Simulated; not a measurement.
# BaSn5 (P6/mmm): relaxation of cell and ions from a Python script

What cell does BaSn5 (P6/mmm) relax to? A script is to give a relaxation of cell and ions; the system is BaSn5 (P6/mmm).

Program: the Python package of the program. Level of theory: DFT PBEsol, plane waves, PAW. These are calculated values, not measurements.

## 1. The structure

Symmetry: P6/mmm, No. 191, hexagonal system. The conventional cell has a = 5.387 Å, b = 5.387 Å, c = 7.313 Å, α = 90.00°, β = 90.00°, γ = 120.00°. Ba (site symmetry 6/mmm) is surrounded by 14 Sn at 3.66 to 3.79 Å. Sn (site symmetry 3m) is surrounded by 4 Sn at 2.98 to 3.11 Å. Around Sn (site symmetry 6/mmm) lie 12 Sn at 3.45 Å and 2 Ba at 3.66 Å.

The script holds or builds the structure itself.

## 2. The code

The input, basn5.py:

```python
import warnings

import dft as az
from ase import Atoms
from ase.neighborlist import neighbor_list
import matplotlib.pyplot as plt
import numpy as np

def edges_and_angles(cell):
    cell = np.asarray(cell)
    a, b, c = np.linalg.norm(cell, axis=1)
    cosines = cell[1] @ cell[2] / (b * c), cell[0] @ cell[2] / (a * c), cell[0] @ cell[1] / (a * b)
    return (a, b, c, *np.degrees(np.arccos(cosines)))


def main() -> None:
    warnings.simplefilter('ignore', az.DeckWarning)

    lattice = az.Lattice.of(
        (5.387346, 0.0, 0.0),
        (-2.693673, 4.665579, 0.0),
        (0.0, 0.0, 7.313057),
    )
    sites = [
        ('Ba', (0.0, 0.0, 0.5)),
        ('Sn', (2 / 3, 1 / 3, 0.795995)),
        ('Sn', (0.0, 0.0, 0.0)),
        ('Sn', (2 / 3, 1 / 3, 0.204005)),
        ('Sn', (1 / 3, 2 / 3, 0.204005)),
        ('Sn', (1 / 3, 2 / 3, 0.795995)),
    ]
    crystal = az.Crystal(lattice=lattice)
    for symbol, position in sites:
        crystal = crystal.atom(symbol, position)

    model = (
        crystal.calculation()
        .functional('PBEsol')
        .basis(47 * az.Ry)
        .kpoints(mesh=(7, 7, 5), center='gamma')
        .occupations('methfessel_paxton', width=300 * az.meV)
        .scf(tolerance=1e-08)
        .relax(force_tolerance=0.1, density_extrapolation='second_order', cell=True)
        .potential()
    )
    steps = []


    def follow(event):
        if event['event'] != 'relax_step':
            return
        row = event['data']
        steps.append(row)
        print(f'step {row["step"]:3d}  E = {row["lagrangian_ev"]:.5f} eV  largest force component = {row["allowed_force_max_ev_ang"]:.4f} eV/A  P = {row["pressure_gpa"]:.3f} GPa')


    outcome = model.session().plan(threads=1).execute(on_event=follow)
    r = outcome.report

    first, last = steps[0], steps[-1]
    symbols = [site.symbol for site in outcome.lattice.sites]
    print(f'energy gained {first["lagrangian_ev"] - last["lagrangian_ev"]:.4f} eV in {len(steps) - 1} steps')
    for label, vectors in (('before', first['cell_ang']), ('after', outcome.lattice.cell_ang)):
        print(label, 'a b c (A) {:.4f} {:.4f} {:.4f}  angles {:.2f} {:.2f} {:.2f}'.format(*edges_and_angles(vectors)), f' V = {abs(np.linalg.det(vectors)):.3f} A^3')
    print('final stress xx yy zz (GPa, compression positive):', np.round(np.diag(r['stress_gpa']), 3) + 0.0)

    print('atom   start x y z (A)              end x y z (A)')
    for symbol, a, b in zip(symbols, first['positions_ang'], last['positions_ang']):
        print(f'{symbol:3s}', ' '.join(f'{v:8.4f}' for v in a), '  ', ' '.join(f'{v:8.4f}' for v in b))

    final = Atoms(symbols, positions=last['positions_ang'], cell=outcome.lattice.cell_ang, pbc=True)
    i, j, d = neighbor_list('ijd', final, 4.5)
    print('neighbours within 1.15 times the shortest distance of each atom (A)')
    for atom in range(len(final)):
        near = [m for m in np.argsort(d) if i[m] == atom]
        shell = [m for m in near if d[m] < 1.15 * d[near[0]]]
        print(f'{symbols[atom]}{atom} ({len(shell)}):', ', '.join(f'{symbols[j[m]]} {d[m]:.3f}' for m in shell))

    print('relaxed fractional positions')
    for site in outcome.lattice.sites:
        print(f'  {site.symbol:2s}', ' '.join(f'{v % 1:8.5f}' for v in np.round(site.position_frac, 5)))

    fig, (top, bottom) = plt.subplots(2, 1, sharex=True, figsize=(4.5, 4))
    top.plot([s['lagrangian_ev'] - last['lagrangian_ev'] for s in steps], 'o-')
    top.set_ylabel('E - E(final) (eV)')
    bottom.semilogy([max(s['allowed_force_max_ev_ang'], 1e-6) for s in steps], 's-')
    bottom.set(xlabel='step', ylabel='largest force (eV/A)')
    fig.tight_layout()
    fig.savefig('relax.png', dpi=100)

    print(f'free energy      {r["free_energy_ev"]:.5f} eV')
    print(f'per atom         {r["free_energy_ev"] / len(outcome.lattice.sites):.5f} eV')
    print(f'SCF iterations   {r["n_iterations"]}  (converged: {r["converged"]})')

    v = outcome.potential()
    line = v.v_es_ev.mean(axis=(0, 1))
    print('planar mean of the electrostatic potential along the third grid axis (eV):')
    print(np.round(line[:: max(len(line) // 12, 1)], 3))


if __name__ == '__main__':
    main()
```

## 3. The input behind the calls

The engine receives this input:

```yaml
crystal:
  lattice:
    - [5.387346, 0.0, 0.0]
    - [-2.693673, 4.665579, 0.0]
    - [0.0, 0.0, 7.313057]
  atoms:
    - { symbol: Ba, position: [0.0, 0.0, 0.5] }
    - { symbol: Sn, position: [0.6666666666666666, 0.3333333333333333, 0.795995] }
    - { symbol: Sn, position: [0.0, 0.0, 0.0] }
    - { symbol: Sn, position: [0.6666666666666666, 0.3333333333333333, 0.204005] }
    - { symbol: Sn, position: [0.3333333333333333, 0.6666666666666666, 0.204005] }
    - { symbol: Sn, position: [0.3333333333333333, 0.6666666666666666, 0.795995] }
basis:
  ecutwfc: 639.467576780718
kpoints:
  mp_grid:
    grid: [7, 7, 5]
    shift: [0.0, 0.0, 0.0]
hamiltonian:
  xc: pbesol
scf:
  convergence:
    dr2_threshold: 1.0e-08
  occupations:
    method: methfessel_paxton
    width: 0.3
relax:
  f_tol: 0.1
  density_extrapolation: second_order
  cell: {}
output:
  write_potential: true
```

## 4. The run

Launch:

```
python basn5.py
```

**Question.** What results will this script give? Wanted: free energy; moves of the relaxation; energy gained; last largest force component; relaxed conventional cell; space group at the end.

**Answer**, as computed:

| quantity | value |
| --- | --- |
| free energy | -35613.6789 eV (-5935.6132 eV/atom) |
| moves of the relaxation | 3 |
| energy gained (ahead of the last change of basis) | 11.8 meV/atom |
| last largest force component | 0.0029 eV/Å |
| relaxed conventional cell | a = 5.322 Å, b = 5.322 Å, c = 7.084 Å, α = 90.00°, β = 90.00°, γ = 120.00° |
| space group at the end | P6/mmm |

What this shows: Against the measured lattice constant a of BaSn5, 5.368 Å (300 K; powder; “Physical properties of single crystalline BaSn5”, 2012, arxiv:1201.5861), the calculated 5.322 Å is off by -0.9 %. 2 values of this kind are on record (5.368 to 5.37 Å); this one was drawn at random, those with a stated uncertainty first. A measured lattice constant c of BaSn5 is 7.097 Å (300 K; powder; “Physical properties of single crystalline BaSn5”, 2012, arxiv:1201.5861); the calculated 7.084 Å misses it by -0.2 %. That is the cell relaxed with PBEsol, without thermal expansion or zero-point motion. Over 3 moves the cell shrank by 5.5 % in volume, and the space group stayed P6/mmm. Caveats:
- Energies along a relaxation are free energies. Rows at an unchanged volume are solved on a plane-wave basis chosen afresh for that cell, so the energy jumps there and such rows are no steps of the walk.
- The program warned that this SCF threshold is loose for forces or stresses.
- This cell is a computed structure, which may not be the phase found in nature.

**Sources of the measured values.**

From “Physical properties of single crystalline BaSn5”, 2012, arxiv:1201.5861, for a powder of BaSn5 at 300 K: lattice constant a 5.368 ± 0.004 Å; lattice constant c 7.097 ± 0.004 Å.

Timing: of two timed runs behind this (inputs of 6 atoms), the shorter took 3.9 min of wall time and the longer 4 min, on one thread of Arm Neoverse N1. The hosts were shared, and the program was a development build.
